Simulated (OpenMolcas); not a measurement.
# Ir²⁺ among point charges: CASSCF and CASPT2 levels and susceptibility

How does a field of 6 point charges split the states of Ir²⁺, and what χT follows?

Method: state-averaged CASSCF and CASPT2, spin-orbit coupling by RASSI with atomic mean-field integrals. Code: OpenMolcas 26.06.

## Step 1: Starting point

- Species: Ir²⁺ (iridium, Z = 77, 75 electrons)
- Basis: ANO-RCC-VDZP [7s6p4d2f], 59 functions
- Scalar Hamiltonian: DKH2, point nucleus
- Inactive shells: 1s 2s 2p 3s 3p 3d 4s 4p 4d 4f 5s 5p
- Active space: 7 electrons in 5 orbitals (5d)
- Some configurations of this space: 5d⁷
- Orbitals: optimised for each spin and parity, averaged over all roots

The outer shells:

5d7
```
5d [↑↓][↑↓][↑ ][↑ ][↑ ]
```

The ion sits among 6 point charges of -1.1 e arranged as a trigonal antiprism (D3d), 1.9 Å from the ion, with a polar angle of 47.1° against the regular 54.74°.

The work runs as a chain of OpenMolcas steps in one folder; each step below is one input file. Labels, J, g values, rates, χT and fits are worked out afterwards by a script from the matrices that RASSI stores. The input lists half of the charges; inversion (Group=XYZ) makes the rest.

## Step 2: GATEWAY and SEWARD: basis and integrals

a.inp

```
&GATEWAY
Coord
1

Ir 0.0 0.0 0.0
Basis=ANO-RCC-VDZP
Group=XYZ
NoMove
AngMom=0.0 0.0 0.0
AMFI
XField
3 Angstrom 0
0.000000 1.391213 1.294035 -1.100000
1.204826 -0.695607 1.294035 -1.100000
1.204826 0.695607 -1.294035 -1.100000
&SEWARD
```

On the command line:

```
$ OMP_NUM_THREADS=1 MOLCAS_MEM=1689 MOLCAS_PROJECT=a pymolcas a.inp > a.log
```

The program printed:

```text
Basis set label: IR.ANO-RCC...7S6P4D2F.

      Electronic valence basis set:
      ------------------
      Associated Effective Charge  77.000000 au
      Associated Actual Charge     77.000000 au
      Nuclear Model: Point charge

      Shell  nPrim  nBasis  Cartesian Spherical Contaminant
         s      24       7        X
         p      21       6        X
         d      15       4                 X
         f      11       2                 X
                  Relativistic Douglas-Kroll-Hess integrals:
                    - DKH order of Hamiltonian: 2
                    - DKH order of Properties : 0
                  Atomic mean-field integrals
```

## Step 3: CASSCF: quartets of even parity, 10 roots

a.inp

```
&RASSCF
FileOrb=start.orb
Symmetry=1
Spin=4
nActEl=7 0 0
Inactive=15 19
Ras2=5 0
CIRoot=10 10 1
SDav=10
CIMx=300
Iter=120 100
PrWF=0.3
OrbListing=Nothing
MaxOrb=0
>>> COPY $Project.JobIph JOB001
```

On the command line:

```
$ OMP_NUM_THREADS=1 MOLCAS_MEM=1689 MOLCAS_PROJECT=a pymolcas a.inp > a.log
```

start.orb holds the contracted functions of the basis, ordered by shell, or the orbitals of the step before.

The program printed (excerpt; [...] marks lines left out):

```text
[...]
      Number of active orbitals                  5
[...]
      Spin quantum number                      1.5
[...]
      Active orbitals                            5   0
[...]
      Number of CSFs                            10
      Number of root(s) required                10
[...]
      Convergence after 13 iterations
[...]
      Natural orbitals and occupation numbers for root  1
      sym 1:   1.005373   1.994627   1.994627   1.005373   1.000000
      Natural orbitals and occupation numbers for root  2
      sym 1:   1.005373   1.005373   1.994627   1.994627   1.000000
      Natural orbitals and occupation numbers for root  3
      sym 1:   1.000032   1.999968   1.000000   1.999968   1.000032
::    RASSCF root number  1 Total energy: -17813.55170275
::    RASSCF root number  2 Total energy: -17813.55170275
::    RASSCF root number  3 Total energy: -17813.54655602
[...]
::    RASSCF root number  7 Total energy: -17813.47693303
::    RASSCF root number  8 Total energy: -17813.45003979
::    RASSCF root number  9 Total energy: -17813.45003973
::    RASSCF root number 10 Total energy: -17813.43637915
```

## Step 4: Reference wave functions, doublets of even parity, 40 roots

a.inp

```
&RASSCF
FileOrb=start.orb
Symmetry=1
Spin=2
nActEl=7 0 0
Inactive=15 19
Ras2=5 0
CIRoot=40 40 1
SDav=40
CIMx=300
Iter=120 100
PrWF=0.3
OrbListing=Nothing
MaxOrb=0
>>> COPY $Project.JobIph JOB002
```

On the command line:

```
$ OMP_NUM_THREADS=1 MOLCAS_MEM=1689 MOLCAS_PROJECT=a pymolcas a.inp > a.log
```

The program printed (excerpt; [...] marks lines left out):

```text
[...]
      Number of active orbitals                  5
[...]
      Spin quantum number                      0.5
[...]
      Active orbitals                            5   0
[...]
      Number of CSFs                            40
      Number of root(s) required                40
[...]
      Convergence after 11 iterations
[...]
      Natural orbitals and occupation numbers for root  1
      sym 1:   1.004093   1.976756   1.950839   1.971474   0.096837
      Natural orbitals and occupation numbers for root  2
      sym 1:   0.099207   1.955257   1.979179   1.966898   0.999459
      Natural orbitals and occupation numbers for root  3
      sym 1:   1.004805   1.950262   1.089866   1.950262   1.004805
::    RASSCF root number  1 Total energy: -17813.52178587
::    RASSCF root number  2 Total energy: -17813.52178583
::    RASSCF root number  3 Total energy: -17813.49096387
[...]
::    RASSCF root number 27 Total energy: -17813.38844108
::    RASSCF root number 28 Total energy: -17813.38844108
::    RASSCF root number 29 Total energy: -17813.38396823
::    RASSCF root number 30 Total energy: -17813.38396819
```

## Step 5: RASSI: spin-orbit coupling between the states

a.inp

```
&RASSI
NrOfJobIphs=2 10 40
1 2 3 4 5 6 7 8 9 10
1 2 3 4 5 6 7 8 9 10 11 12 13 14 15 16 17 18 19 20 21 22 23 24 25 26 27
28 29 30 31 32 33 34 35 36 37 38 39 40
IphNames
JOB001
JOB002
EJob
SpinOrbit
DIPRint=1.0
SOCoupling=1000.0
Subsets=2
Property=9
'ANGMOM' 1 'ANGMOM' 2 'ANGMOM' 3 'MLTPL  1' 1 'MLTPL  1' 2 'MLTPL  1' 3
'AMFI' 1 'AMFI' 2 'AMFI' 3
SOProperty=3
'ANGMOM' 1 'ANGMOM' 2 'ANGMOM' 3
```

The program printed:

```text
SPIN-FREE ENERGIES:
  (Shifted by EMIN (a.u.) =     -17813.5517027490)

 SF State       Relative EMIN(au)   Rel lowest level(eV)    D:o, cm**(-1)      L_eff

     1             0.0000000000        0.0000000000              0.0000         2.9
     2             0.0000000036        0.0000000990              0.0008         2.9
     3             0.0051467309        0.1400496820           1129.5769         2.7
    11             0.0299168757        0.8140796594           6565.9953         3.8
    12             0.0299169184        0.8140808230           6566.0046         3.8
     4             0.0464358361        1.2635834714          10191.4880         2.9
     5             0.0499741645        1.3598662920          10968.0613         2.9
     6             0.0499741716        1.3598664848          10968.0629         2.9
    13             0.0607388794        1.6527891078          13330.6432         4.4
    14             0.0655210151        1.7829176504          14380.2006         3.6
    15             0.0675611346        1.8384321291          14827.9551         4.2
    16             0.0675611494        1.8384325322          14827.9584         4.2
    17             0.0706696180        1.9230182716          15510.1884         3.8
    18             0.0706696375        1.9230188029          15510.1926         3.8
     7             0.0747697214        2.0345877678          16410.0570         2.2
    19             0.0803423761        2.1862274292          17633.1134         2.9
    20             0.0803423825        2.1862276035          17633.1148         2.9
    21             0.0915877383        2.4922293228          20101.1851         2.6
     8             0.1016629625        2.7663901395          22312.4412         1.1
     9             0.1016630209        2.7663917283          22312.4540         1.1
    22             0.1022875855        2.7833869985          22449.5301         4.0
    23             0.1079615330        2.9377829731          23694.8176         4.4
    24             0.1079615447        2.9377832932          23694.8202         4.4
    25             0.1116270372        3.0375264244          24499.3028         3.2
    26             0.1116270382        3.0375264532          24499.3031         3.2
    10             0.1153236006        3.1381150384          25310.6047         2.4
    27             0.1197226515        3.2578193118          26276.0848         4.0
    28             0.1208656505        3.2889218989          26526.9441         4.6
    29             0.1290467258        3.5115403002          28322.4826         4.1
    30             0.1290467363        3.5115405856          28322.4849         4.1
    31             0.1293611685        3.5200967222          28391.4948         4.5
    32             0.1381352990        3.7588529758          30317.1938         3.4
    33             0.1381353049        3.7588531349          30317.1951         3.4
    34             0.1474862782        4.0133060812          32369.4965         2.4
    35             0.1497830898        4.0758055088          32873.5884         3.5
    36             0.1497831112        4.0758060915          32873.5931         3.5
    37             0.1632616645        4.4425762120          35831.7936         3.1
    38             0.1632616657        4.4425762452          35831.7939         3.1
    39             0.1677345170        4.5642887288          36813.4713         3.4
    40             0.1677345569        4.5642898152          36813.4800         3.4
Eigenvalues of complex Hamiltonian:
   -----------------------------------
  (Shifted by EMIN (a.u.) =     -17813.5517027490)

 SO State       Relative EMIN(au)   Rel lowest level(eV)    D:o, cm**(-1)     J-value

     1            -0.0273201931        0.0000000000              0.0000         3.1
     2            -0.0273201931        0.0000000000              0.0000         3.1
     3            -0.0241013388        0.0875894878            706.4569         3.4
     4            -0.0241013388        0.0875894878            706.4569         3.4
     5            -0.0207570394        0.1785925099           1440.4457         3.2
     6            -0.0207570394        0.1785925099           1440.4457         3.2
     7            -0.0150555292        0.3337385062           2691.7826         3.4
     8            -0.0150555292        0.3337385062           2691.7826         3.4
     9            -0.0104562395        0.4588915553           3701.2100         2.7
    10            -0.0104562395        0.4588915553           3701.2100         2.7
    11             0.0079262677        0.9591050588           7735.7040         2.5
    12             0.0079262677        0.9591050588           7735.7040         2.5
    13             0.0217087122        1.3341444798          10760.6009         2.1
    14             0.0217087122        1.3341444798          10760.6009         2.1
    15             0.0264225890        1.4624156005          11795.1773         3.0
    16             0.0264225890        1.4624156005          11795.1773         3.0
    17             0.0312050146        1.5925520306          12844.7984         2.9
    18             0.0312050146        1.5925520306          12844.7984         2.9
    19             0.0314374562        1.5988770898          12895.8134         3.2
    20             0.0314374562        1.5988770898          12895.8134         3.2
    21             0.0401667466        1.8364131825          14811.6712         2.6
    22             0.0401667466        1.8364131825          14811.6712         2.6
    23             0.0427427859        1.9065107838          15377.0465         2.3
    24             0.0427427859        1.9065107838          15377.0465         2.3
    25             0.0448680168        1.9643412623          15843.4808         2.5
    26             0.0448680168        1.9643412623          15843.4808         2.5
    27             0.0466196269        2.0120050006          16227.9147         2.8
    28             0.0466196269        2.0120050006          16227.9147         2.8
    29             0.0514335144        2.1429975513          17284.4409         2.3
    30             0.0514335144        2.1429975513          17284.4409         2.3
    31             0.0571396934        2.2982705939          18536.8025         3.2
    32             0.0571396934        2.2982705939          18536.8025         3.2
    33             0.0582307522        2.3279598167          18776.2622         3.1
    34             0.0582307522        2.3279598167          18776.2622         3.1
    35             0.0597527861        2.3693764676          19110.3100         3.3
    36             0.0597527861        2.3693764676          19110.3100         3.3
    37             0.0677833606        2.5878995331          20872.8174         2.7
    38             0.0677833606        2.5878995331          20872.8174         2.7
    39             0.0717573666        2.6960377439          21745.0109         3.6
    40             0.0717573666        2.6960377439          21745.0109         3.6
    41             0.0732479591        2.7365988319          22072.1581         2.3
Weights of the five most important spin-orbit-free states for each spin-orbit state.

 SO State  Total energy (au)           Spin-free states, spin, and weights
 -------------------------------------------------------------------------------------------------------
    1        -0.027320       1 1.5  0.3704    2 1.5  0.3704    3 1.5  0.1633   22 0.5  0.0272    4 1.5  0.0201
    2        -0.027320       1 1.5  0.3704    2 1.5  0.3704    3 1.5  0.1633   22 0.5  0.0272    4 1.5  0.0201
    3        -0.024101       2 1.5  0.3688    1 1.5  0.3688   11 0.5  0.0500   12 0.5  0.0500    5 1.5  0.0382
    4        -0.024101       2 1.5  0.3688    1 1.5  0.3688   11 0.5  0.0500   12 0.5  0.0500    5 1.5  0.0382
    5        -0.020757       3 1.5  0.4107    2 1.5  0.1403    1 1.5  0.1403   11 0.5  0.0649   12 0.5  0.0649
    6        -0.020757       3 1.5  0.4107    2 1.5  0.1403    1 1.5  0.1403   11 0.5  0.0649   12 0.5  0.0649
    7        -0.015056       3 1.5  0.2559    1 1.5  0.1695    2 1.5  0.1695   12 0.5  0.0884   11 0.5  0.0884
    8        -0.015056       3 1.5  0.2559    1 1.5  0.1695    2 1.5  0.1695   12 0.5  0.0884   11 0.5  0.0884
    9        -0.010456       3 1.5  0.2779    2 1.5  0.2099    1 1.5  0.2099    4 1.5  0.0815   11 0.5  0.0383
   10        -0.010456       3 1.5  0.2779    2 1.5  0.2099    1 1.5  0.2099    4 1.5  0.0815   11 0.5  0.0383
   11         0.007926       3 1.5  0.3578    2 1.5  0.2873    1 1.5  0.2873    6 1.5  0.0118    5 1.5  0.0118
   12         0.007926       3 1.5  0.3578    2 1.5  0.2873    1 1.5  0.2873    6 1.5  0.0118    5 1.5  0.0118
```

These steps took 12 s in all on 1 thread of Arm Neoverse V1, shared host.

States without spin-orbit coupling:

```
state  degeneracy  E (cm-1)  free-ion L (%)
   4E           2         0          F (98)
  4A2           1      1130          F (83)
   2E           2      6566          G (43)
  4A1           1     10191         F (100)
   4E           2     10968         F (100)
  2A2           1     13331          H (59)
  2A1           1     14380          G (78)
   2E           2     14828          G (58)
   2E           2     15510          G (53)
  4A2           1     16410          F (51)
   2E           2     17633          P (51)
  2A2           1     20101          P (59)
   4E           2     22312          P (97)
  2A1           1     22450          G (89)
   2E           2     23695          H (59)
   2E           2     24499          P (28)
  4A2           1     25311          F (66)
  2A2           1     26276          G (62)
  2A1           1     26527          H (75)
   2E           2     28322          H (62)
  2A2           1     28391          H (84)
   2E           2     30317          D (58)
  2A1           1     32369          D (83)
   2E           2     32874          F (35)
```

With spin-orbit coupling:

```csv
E (cm-1),Degeneracy,Label,2S+1,g
0.0,2,E1/2,4,2.24 2.24 8.01
706.5,2,E1/2,4,1.24 1.24 5.31
1440,2,E3/2,4,0.00 0.00 5.20
2692,2,E1/2,4,1.40 3.18 3.18
3701,2,E3/2,4,0.00 0.00 5.06
7736,2,E1/2,4,0.14 0.43 0.43
10761,2,E3/2,4,0.00 0.00 5.07
11795,2,E1/2,4,1.51 1.74 1.74
12845,2,E3/2,2,0.00 0.00 3.38
12896,2,E1/2,2,0.10 1.03 1.03
14812,2,E1/2,4,2.16 2.16 3.52
15377,2,E1/2,4,0.87 0.87 1.92
15843,2,E3/2,4,0.00 0.00 3.72
16228,2,E1/2,4,0.26 1.38 1.38
17284,2,E3/2,2,0.00 0.00 0.67
18537,2,E1/2,2,0.95 1.80 1.80
18776,2,E1/2,2,0.36 0.36 2.14
19110,2,E3/2,2,0.00 0.00 1.14
20873,2,E1/2,4,0.49 0.49 0.94
21745,2,E1/2,2,0.06 0.06 3.14
22072,2,E3/2,4,0.00 0.00 2.11
23699,2,E1/2,2,0.08 0.60 0.60
24035,2,E1/2,2,0.89 1.52 1.52
24361,2,E3/2,2,0.00 0.00 2.94
```

The table of states holds 24 of 33 computed; the rest, higher up, is left out. Principal g values are given for doublets only; a zero marks a field direction without first-order Zeeman splitting.

Powder χT (cm³ K/mol): 2.32 at 2 K, 2.33 at 5 K, 2.35 at 10 K, 2.38 at 20 K, 2.48 at 50 K, 2.65 at 100 K, 2.81 at 150 K, 2.97 at 200 K, 3.11 at 250 K, 3.23 at 300 K.

[end of part 1 of 2]
